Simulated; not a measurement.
# CaGe3Au: what a guessed cell relaxes into, part 2 of 2

Aim: relax a trial structure of CaGe3Au and see where it ends.

DFT PBE, scalar-relativistic, plane waves, PAW. Earlier steps stand in the parts before.

## Step 4: Final relaxation

The end of the coarse run is made exact in the group found at a tolerance of 0.06 Å and reduced to its primitive cell.

Contents of input.yaml:

```yaml
crystal:
  lattice:
    - [5.3982782538, 0.0, 0.0]
    - [0.0, 5.3982782538, 0.0]
    - [0.0, 0.0, 5.3982782538]
  atoms:
    - { symbol: Ca, position: [0.0, 0.0, 0.0] }
    - { symbol: Ge, position: [0.0, 0.5, 0.0] }
    - { symbol: Ge, position: [0.0, 0.0, 0.5] }
    - { symbol: Ge, position: [0.5, 0.0, 0.0] }
    - { symbol: Au, position: [0.5, 0.5, 0.5] }
basis:
  ecutwfc: 420
kpoints:
  mp_grid: { grid: [8, 8, 8] }
hamiltonian:
  xc: pbe
scf:
  occupations: { method: gaussian, width: 0.1 }
output:
  forces: true
  stress: true
  eigenvalues: true
  write_density: true
  write_potential: true
  elf: true
  volumetric_format: npy
relax:
  adjacent_minimum: "off"
  f_tol: 0.01
  max_steps: 80
  cell: { stress_tol: 0.05 }
```

Command:

```bash
> dft run input.yaml --threads 1 --pin off --max-ram 2048MiB --backend cpu --events-out ev --progress --plain --runs-dir out
```

Log, cut to the lines that bear on the results:

```text
Warning: RAYON_NUM_THREADS=1 ignored (pool sized by the plan → 1); use --threads N
[...]
Pseudopotentials: kind: paw
Pseudopotential: Ca, paw, valence charge 10, recommended cutoff 420 eV (normal), Ca.paw
Pseudopotential: Ge, paw, valence charge 14, recommended cutoff 420 eV (normal), Ge.paw
Pseudopotential: Au, paw, valence charge 19, recommended cutoff 420 eV (normal), Au.paw
Functional definition: PBE
[...]
Crystal: 5 atoms, lattice volume = 157.313 Å³
Basis set: ecut = 420 eV, 3071 PW (Γ), exchange–correlation on 80×80×80 points (8 copies of the dense FFT grid, shifted against one another)
Bands: 43, of which v1, the nominal top of the filled ones, is band 36 counted from 1 (35 counted from 0)
Symmetry: 48 space group operations
Space group: Pm-3m (ITA 221), of the structure as read, at distance tolerance 5.4e-5 Å
k-points: 35 of 512
[...]
  atom   4  Ge    -0.00000000    -0.00000000     0.00000000
  atom   5  Au     0.00000000    -0.00000000    -0.00000000
[...]
--- Stress (GPa, compression-positive) ---
        0.029838       0.000000       0.000000
        0.000000       0.029838       0.000000
        0.000000       0.000000       0.029838
  P = ⅓ Tr σ = 0.0298 GPa (0.298 kbar)
--- Band table (eV; the first three rows and the last of 35) ---
[...]
--- Relaxed structure (1 steps of the walk, 1 accepted, 1 SCFs on fresh bases) ---
  F+E_penalty+E_count = -27845.37044244 eV   max|allowed force component| = 3.859e-28 eV/Å   (the final SCF, on the basis selected at the relaxed cell)
  cell:  # Å, volume = 157.3134 Å³
    - [5.3982782538, 0.0, 0.0]
    - [0.0, 5.3982782538, 0.0]
    - [0.0, 0.0, 5.3982782538]
  atoms:
    - { symbol: Ca, position: [0.0, 0.0, 0.0] }
    - { symbol: Ge, position: [0.0, 0.49999999999999994, 0.0] }
    - { symbol: Ge, position: [0.0, 0.0, 0.49999999999999994] }
    - { symbol: Ge, position: [0.49999999999999994, 0.0, 0.0] }
    - { symbol: Au, position: [0.49999999999999994, 0.49999999999999994, 0.49999999999999994] }
```

Run time: 29 s. Hardware: 1 thread of Arm Neoverse V2, shared host; peak memory 0.52 GiB.

The steps of the relaxation:

```csv
step,energy from step 1 (eV/cell),largest force component (eV/Å),pressure (GPa),volume (Å³)
1,0.0000,0.0000,0.03,157.31
2,0.0000,0.0000,0.03,157.31
```

Step 1 is the start. Step 2 repeats the geometry before it on a plane-wave basis chosen anew for that cell, so its energy need not be comparable with the rows above.

|  | before | after | change |
| --- | --- | --- | --- |
| a (Å) | 5.398 | 5.398 | 0.0 % |
| b (Å) | 5.398 | 5.398 | 0.0 % |
| c (Å) | 5.398 | 5.398 | 0.0 % |
| volume (Å³/atom) | 31.46 | 31.46 | 0.0 % |
| shortest distance (Å) | 2.699 | 2.699 | 0.0 % |
| space group (0.01 Å) | Pm-3m | Pm-3m | same |

Forces and stress were held to the start's 48 operations: a distortion of lower symmetry was not tested.

Density in a lattice plane of the grid's cell (edges 5.40 and 5.40 Å, at 0.000 of the third edge), which holds Ca and Ge.

Values in e/Å³, 12 rows by 12 columns:
```
 4.41  2.43  0.44  0.20  0.42  2.04  7.25  2.04  0.42  0.20  0.44  2.43
 0.80  0.44  0.14  0.12  0.20  0.35  0.49  0.35  0.20  0.12  0.14  0.44
 0.29  0.20  0.12  0.08  0.08  0.10  0.12  0.10  0.08  0.08  0.12  0.20
 0.66  0.42  0.20  0.08  0.05  0.04  0.04  0.04  0.05  0.08  0.20  0.42
 8.52  2.04  0.35  0.10  0.04  0.02  0.02  0.02  0.04  0.10  0.35  2.04
50.06  7.25  0.49  0.12  0.04  0.02  0.02  0.02  0.04  0.12  0.49  7.25
 8.52  2.04  0.35  0.10  0.04  0.02  0.02  0.02  0.04  0.10  0.35  2.04
 0.66  0.42  0.20  0.08  0.05  0.04  0.04  0.04  0.05  0.08  0.20  0.42
 0.29  0.20  0.12  0.08  0.08  0.10  0.12  0.10  0.08  0.08  0.12  0.20
 0.80  0.44  0.14  0.12  0.20  0.35  0.49  0.35  0.20  0.12  0.14  0.44
 4.41  2.43  0.44  0.20  0.42  2.04  7.25  2.04  0.42  0.20  0.44  2.43
 6.84  4.41  0.80  0.29  0.66  8.52 50.06  8.52  0.66  0.29  0.80  4.41
```
Columns run along the first of these edges and rows up along the second, over one cell in 12 and 12 even steps from the bottom left corner. Atoms in the plane (fractional): Ca at (0.00, 0.00), Ge at (0.00, 0.50), Ge at (0.50, 0.00).

ELF in the same plane.

Values, 12 rows by 12 columns:
```
0.83 0.81 0.32 0.34 0.58 0.31 0.11 0.31 0.58 0.34 0.32 0.81
0.52 0.32 0.08 0.28 0.61 0.45 0.39 0.45 0.61 0.28 0.08 0.32
0.36 0.34 0.28 0.25 0.35 0.41 0.39 0.41 0.35 0.25 0.28 0.34
0.58 0.58 0.61 0.35 0.17 0.14 0.13 0.14 0.17 0.35 0.61 0.58
0.14 0.31 0.45 0.41 0.14 0.06 0.04 0.06 0.14 0.41 0.45 0.31
0.18 0.11 0.39 0.39 0.13 0.04 0.03 0.04 0.13 0.39 0.39 0.11
0.14 0.31 0.45 0.41 0.14 0.06 0.04 0.06 0.14 0.41 0.45 0.31
0.58 0.58 0.61 0.35 0.17 0.14 0.13 0.14 0.17 0.35 0.61 0.58
0.36 0.34 0.28 0.25 0.35 0.41 0.39 0.41 0.35 0.25 0.28 0.34
0.52 0.32 0.08 0.28 0.61 0.45 0.39 0.45 0.61 0.28 0.08 0.32
0.83 0.81 0.32 0.34 0.58 0.31 0.11 0.31 0.58 0.34 0.32 0.81
0.70 0.83 0.52 0.36 0.58 0.14 0.18 0.14 0.58 0.36 0.52 0.83
```
Columns run along the first of these edges and rows up along the second, over one cell in 12 and 12 even steps from the bottom left corner. Atoms in the plane (fractional): Ca at (0.00, 0.00), Ge at (0.00, 0.50), Ge at (0.50, 0.00).

Both are smooth fields of the valence electrons: close to the nuclei they are not physical.

The highest ELF values outside the cores: 0.65 beside Ge, off the lines to its neighbours, 1.2 Å from Ge.

## Step 5: Results

The summary covers parts 1 to 2. Changes of volume or cell count from the first structure of part 1.

| quantity | value |
| --- | --- |
| symmetry at the end (tolerance 0.05 Å) | space group Pm-3m (No. 221) |
| conventional cell | a = 5.398 Å, b = 5.398 Å, c = 5.398 Å, α = 90.00°, β = 90.00°, γ = 90.00° |
| volume | 31.46 Å³/atom |
| energy over the elements | +1.16 eV/atom |
| gap on the mesh | none (metal) |

The space group Pm-3m (No. 221) is kept, and the volume per atom grows by 90.4 % from the first guess. The formation energy is positive, so the separate elements lie lower. No finished test with a distortion of lower symmetry is shown, so the end may be a saddle point. The runs treat Au without spin-orbit coupling.
